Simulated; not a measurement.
# C: random displacements, part 2 of 2

The task, for C: compute energies and forces of randomly disturbed cells.

DFT LDA, scalar-relativistic, plane waves, PAW.

## 8. At rms move = 0.174 Å

File input.yaml:

```yaml
crystal:
  lattice:
    - [5.022317947, 0.0458216579, -0.0602199259]
    - [-2.4714762538, 3.9735570974, -0.112515537]
    - [-0.0521110076, -0.1425134332, 3.9728843027]
  atoms:
    - { symbol: C, position: [0.6784910736, 0.3310594099, 0.1491203697] }
    - { symbol: C, position: [0.3367598171, 0.632288192, 0.181440381] }
    - { symbol: C, position: [0.7133697731, 0.3626334661, 0.822378752] }
    - { symbol: C, position: [0.348800205, 0.6688775843, 0.856150998] }
    - { symbol: C, position: [0.4837300671, 0.4620231547, 0.335249816] }
    - { symbol: C, position: [0.0024739446, 0.5191698496, 0.3432016669] }
    - { symbol: C, position: [0.4672096996, -0.0141074374, 0.3480050989] }
    - { symbol: C, position: [0.4573430753, 0.483713732, 0.660300297] }
    - { symbol: C, position: [0.5061886761, 0.0217996308, 0.6091001867] }
    - { symbol: C, position: [0.0056336686, 0.5325424181, 0.6950524339] }
basis:
  ecutwfc: 420
kpoints:
  mp_grid: { grid: [12, 12, 10] }
hamiltonian:
  xc: lda
scf:
  occupations: { method: gaussian, width: 0.15 }
output:
  forces: true
  stress: true
  eigenvalues: true
  write_density: true
  write_potential: true
  elf: true
  volumetric_format: npy
```

The run is started by

```
> dft run input.yaml --threads 2 --pin off --max-ram 5120MiB --backend cpu --events-out ev --progress --plain --runs-dir out
```

Standard output:

```text
Warning: RAYON_NUM_THREADS=2 ignored (pool sized by the plan → 2); use --threads N
Engine: dft, x86_64-unknown-linux-gnu
Pseudopotentials: kind: paw
Pseudopotential: C, paw, valence charge 4, recommended cutoff 420 eV (normal), C.paw
Functional definition: SPW92
  exchange = slater_x
  correlation = pw_c
Crystal: 10 atoms, lattice volume = 79.621 Å³
Basis set: ecut = 420 eV, 1555 PW (Γ)
Bands: 30, of which v1, the nominal top of the filled ones, is band 20 counted from 1 (19 counted from 0)
Symmetry: 1 space group operations
Space group: P1 (ITA 1), of the structure as read, at distance tolerance 4.3e-5 Å
k-points: 724 of 1440 (time reversal used)
Non-local potential: C, projectors of the file, l = 0: 2, l = 1: 2, l = 2: 1
PAW form: soft (Blöchl's): semilocal exchange-correlation on the pseudo side does not see the compensation charge
PAW frozen core: C, regenerated for the run's functional, and the local potential with it (the file was generated under x = pbe(κ = 0.804, μ = 0.2195149727645171), c = pbe(β = 0.06672455060314922))
PAW one-centre angular grid: C, 110 points (default); XC on 64 Gauss nodes
Initial density: superposition of atomic densities (neutral atoms: chi_scale 0, normalization atom), corrected by the library's trained network
Initial wavefunctions: pseudopotential atomic-orbital guess
Functional: x = slater, c = lda
SCF iter   1: F=—  HF=-2415.892978 eV  |F-HF|=—  |Δ(HF+E_count)|=         —  Δρ=1.97e-2  dr2=2.77e-1  ethr=1.77e-3  ⟨swp⟩=6.0  Hψ=104921  notcnv=0  defer=249
preconditioner: auto → Resta (q_TF=auto, 2.433 Å⁻¹)  ε∞=4.2  [insulator: Δε(μ)=0.409 eV  Ē_g=14.755 eV  σ=0.150 eV  W_gap=0.95  n_scr=20 (ndim 8)  ℏωp=26.3 eV  f_vac=0.102  D(μ)=0.01/eV (n_scr^D=0)  ε∞_Penn≈4.2]
SCF iter   2: F=—  HF=-2415.817307 eV  |F-HF|=—  |Δ(HF+E_count)|=   7.57e-2  Δρ=9.87e-3  dr2=4.95e-2  ethr=6.93e-4  ⟨swp⟩=2.0  Hψ=36409  notcnv=0  defer=432
SCF iter   3: F=—  HF=-2415.803145 eV  |F-HF|=—  |Δ(HF+E_count)|=   1.42e-2  Δρ=2.36e-3  dr2=4.44e-3  ethr=1.24e-4  ⟨swp⟩=2.9  Hψ=32179  notcnv=0  defer=432
SCF iter   4: F=—  HF=-2415.803028 eV  |F-HF|=—  |Δ(HF+E_count)|=   1.17e-4  Δρ=9.56e-4  dr2=1.04e-3  ethr=1.11e-5  ⟨swp⟩=2.4  Hψ=30747  notcnv=0  defer=432
SCF iter   5: F=—  HF=-2415.803085 eV  |F-HF|=—  |Δ(HF+E_count)|=   5.65e-5  Δρ=3.89e-4  dr2=2.09e-4  ethr=2.61e-6  ⟨swp⟩=2.7  Hψ=30558  notcnv=0  defer=432
SCF iter   6: F=—  HF=-2415.803190 eV  |F-HF|=—  |Δ(HF+E_count)|=   1.05e-4  Δρ=1.24e-4  dr2=2.18e-5  ethr=5.24e-7  ⟨swp⟩=2.7  Hψ=30409  notcnv=0  defer=432
SCF iter   7: F=—  HF=-2415.803205 eV  |F-HF|=—  |Δ(HF+E_count)|=   1.49e-5  Δρ=7.67e-5  dr2=5.52e-6  ethr=5.44e-8  ⟨swp⟩=2.1  Hψ=31438  notcnv=0  defer=922
SCF iter   8: F=—  HF=-2415.803205 eV  |F-HF|=—  |Δ(HF+E_count)|=   1.95e-7  Δρ=1.25e-5  dr2=1.07e-7  ethr=1.38e-8  ⟨swp⟩=2.3  Hψ=30367  notcnv=0  defer=1103
SCF iter   9: F=-2415.803205 eV  HF=-2415.803205 eV  |F-HF|=7.50e-9  |Δ(HF+E_count)|=   9.71e-8  Δρ=5.08e-6  dr2=2.09e-8  ethr=2.50e-10  ⟨swp⟩=15.1  Hψ=159078  notcnv=0
SCF 1 converged in 9 iterations: F = -2415.803205 eV  dr2 = 2.09e-8
SCF converged after 9 iterations
Free energy (F): -2415.803205 eV
Harris-Foulkes:  -2415.803205 eV  (|F-HF|=7.50e-9)
Internal energy: -2415.802501 eV  (E = F + TS)
E sigma→0 (E₀):  -2415.802853 eV
Entropy (-TS):   -0.000704 eV (-0.070 meV/atom)
Fermi energy:    7.993647 eV
--- Per-component energies (eV) ---
  E_band       = -41.951941
  E_kinetic    = 937.268457
  E_local      = -1686.455470  (includes V_loc(G=0)·N_el)
  E_nonlocal   = 293.858056
  E_hartree    = 546.233515
  E_xc         = -481.798683
  E_vxc        = -599.293988  (∫ρ·V_xc dr)
  E_paw        = -921.610490  (= ΣΔE_a)
  E_vpaw       = -79.795338  (= ΣTr[D̂ρ^β])
  E_aug_tail   = 0.000108  (compensation charges beyond the density's cutoff)
  E_ewald      = -1103.926318
  E_core_change = 0.628325  (= ΣΔE_core)
  E_smearing   = -0.000704  (= −TS)
  E_closure    = 0.000000  (closes the sum)
  Σ components = -2415.803205   (vs F -2415.803205, Δ=0.00e0)
--- Forces (eV/Å), atoms counted from 1 ---
  atom   1  C     -0.92844066     0.46971362    10.77450732
  atom   2  C     -2.54974945     0.33803823     7.36922749
  atom   3  C     -4.75308487    -2.44056321    -6.28661703
  atom   4  C     -2.76238083    -0.47568420   -11.38849633
  atom   5  C     -1.61348931     2.13650248    -1.45029212
  atom   6  C      0.18493625    -1.77165602     1.33887543
  atom   7  C      0.87379267    -2.86850283   -33.94450577
  atom   8  C      4.26124802    -0.35937354     1.22336501
  atom   9  C      4.15166610     3.45656895    37.48024215
  atom  10  C      3.13557074     1.51490891    -5.11591274
  max |Σ_I F_I| component: 3.93e-4 eV/Å
--- Stress (GPa, compression-positive) ---
      -16.641160      -3.049476      11.870921
       -3.049476       9.227701       9.072812
       11.870921       9.072812     116.688030
  P = ⅓ Tr σ = 36.4249 GPa (364.249 kbar)
--- Band table (eV; the first three rows and the last of 724) ---
  k-point 0: bands = ["-12.6211", "-8.9281", "-7.6962", "-6.8844", "-5.9368", "-5.1735", "-2.7752", "-2.4625", "-1.3264", "-0.7464", "-0.5541", "-0.1957", "0.1378", "1.4557", "3.8089", "4.3763", "5.4660", "5.9021", "6.6479", "7.5896", "9.3881", "10.2743", "11.6868", "12.0035", "13.0650", "14.5891", "15.4219", "15.5480", "15.9832", "16.7775"]
  k-point 1: bands = ["-12.5548", "-8.8779", "-7.8983", "-6.8464", "-6.3761", "-4.4050", "-3.6416", "-1.6882", "-1.2873", "-1.0907", "-0.7836", "-0.5157", "1.0069", "1.7360", "3.5244", "4.3770", "5.1854", "5.7370", "6.6794", "7.6183", "9.4979", "10.7159", "11.6361", "12.1399", "12.9359", "14.6317", "15.2284", "15.5685", "15.9384", "16.6725"]
  k-point 2: bands = ["-12.3574", "-8.8316", "-8.4045", "-6.7810", "-6.5211", "-4.5946", "-3.2601", "-2.1096", "-1.5676", "-1.0568", "-0.4541", "-0.1676", "1.9230", "2.2769", "2.9482", "4.0872", "4.4657", "5.6426", "6.7725", "7.6915", "9.7423", "11.2460", "11.6977", "12.5866", "12.7420", "14.6027", "14.9309", "15.4502", "16.0243", "16.4458"]
  k-point 723: bands = ["-10.5794", "-9.9745", "-9.2148", "-8.9700", "-6.4030", "-3.5294", "-3.1104", "-2.1789", "-0.8205", "0.0770", "1.0118", "1.3624", "1.9651", "2.4705", "2.5385", "3.0736", "3.3367", "4.4082", "6.1602", "7.4012", "8.7129", "9.5435", "13.1900", "14.0351", "14.5843", "15.2422", "15.5524", "15.8970", "16.4715", "16.6157"]
```

It took 76 s on 2 threads of Oxide Virtual Turin-like (Zen 5), shared host; peak memory 1.5 GiB.

Density in a lattice plane of the grid's cell (edges 4.68 and 3.98 Å, at 0.484 of the third edge), which holds C.

Values in e/Å³, 10 rows by 12 columns:
```
0.23 0.22 0.25 0.28 0.28 0.30 0.37 0.54 0.85 0.97 0.70 0.36
0.66 0.58 0.44 0.39 0.52 0.87 1.17 1.25 1.15 0.99 0.82 0.70
1.59 1.35 0.71 0.44 0.71 1.47 1.74 1.69 0.96 0.61 0.70 1.19
2.19 1.74 0.73 0.34 0.63 1.61 2.22 1.46 0.55 0.30 0.57 1.50
3.96 2.36 0.66 0.27 0.62 1.78 2.34 1.18 0.38 0.22 0.59 2.15
3.12 1.91 0.63 0.35 0.87 1.94 2.16 1.21 0.50 0.37 0.77 2.00
1.84 1.45 0.69 0.55 1.15 1.83 1.89 1.48 0.91 0.76 1.03 1.66
1.07 0.92 0.66 0.64 0.92 1.23 1.24 1.11 1.02 0.92 0.85 0.95
0.34 0.40 0.44 0.47 0.45 0.40 0.39 0.50 0.73 0.77 0.52 0.35
0.15 0.18 0.26 0.29 0.23 0.17 0.17 0.31 0.64 0.80 0.50 0.23
```
Columns run along the first of these edges and rows up along the second, over one cell in 12 and 10 even steps from the bottom left corner. Atoms in the plane (fractional): C at (0.46, 0.34), C at (0.99, 0.35), C at (0.48, 0.66), C at (0.02, 0.61).

ELF in the same plane.

Ten even steps from ' ' (0.05) to '@' (0.90):
```
        ..::::............::--==++********++--..
--::::::::::::::--==++++++++**##******######**==
****++++==----==**##%%######%%@@%%##**##%%@@%%##
########**====++##%%%%++==**%%@@@@%%####%%@@@@%%
----**##**==--==**##++..  ::**%%%%**++++##%%##++
    --**++--..::++**==::..::++**++--::--++**++..
--==++**++::  ..==############**--..  ..==****++
@@@@@@%%++..  ..++%%@@@@@@@@%%**::    ..++%%@@@@
##%%%%##==..  ::++############++::..  ::++##%%%%
..::++**==....==**++::..::==****++----==****==::
  ::++##++----**##++..  ..++%%%%##****##%%##==..
==##%%%%**++++##@@%%++--++%%@@@@%%####%%%%%%##++
##%%@@%%##++**##%%%%######%%@@%%##++**##########
++**##**++++++******++++++++****++++++++++======
..::--====--------::::......::==++**##**==::....
      ..::::::::..          ..--++######++--..  
```
Columns run along the first of these edges and rows up along the second, over one cell in 24 and 16 even steps from the bottom left corner. Atoms in the plane (fractional): C at (0.46, 0.34), C at (0.99, 0.35), C at (0.48, 0.66), C at (0.02, 0.61).

Both are smooth fields of the valence electrons: close to the nuclei they are not physical.

The highest ELF values outside the cores: 0.95 on the C–C line, 0.6 Å from C; 0.94 between the atoms, 0.7 Å from C; 0.92 beside C, off the lines to its neighbours, 0.6 Å from C.

## 9. Results of the scan

All points in order; energies are free energies above the reference cell:

| rms move (Å) | ΔE (meV/atom) | largest force (eV/Å) | shortest distance (Å) | pressure (GPa) | gap on the mesh (eV) |
| --- | --- | --- | --- | --- | --- |
| 0.000 | 0.0 | 0.01 | 1.33 | 0.0 | 0.00 |
| 0.052 | 70.4 | 2.59 | 1.33 | -14.6 | 0.00 |
| 0.094 | 268.7 | 9.38 | 1.25 | 14.3 | 0.00 |
| 0.174 | 881.0 | 37.87 | 1.04 | 36.4 | 0.20 |
| 0.243 | 1504.0 | 26.73 | 1.17 | 69.2 | 0.00 |
| 0.357 | 3977.0 | 65.35 | 0.94 | 112.9 | 0.00 |

## 10. Results

What follows sums up all 2 parts.

| quantity | value |
| --- | --- |
| costliest cell | 3977.0 meV/atom at an rms move of 0.357 Å |

The cost runs from 70.4 to 3977.0 meV/atom. Energy over the square of the rms move lies between 25.5 and 31.3 eV/Å² per atom; a harmonic solid under isotropic random moves would keep it roughly constant, while strain and close contacts change it. A gap opens on the mesh, up to 0.20 eV. Where forces pass 15 eV/Å atoms stand far too close, the PAW spheres overlap strongly and those numbers are rough.
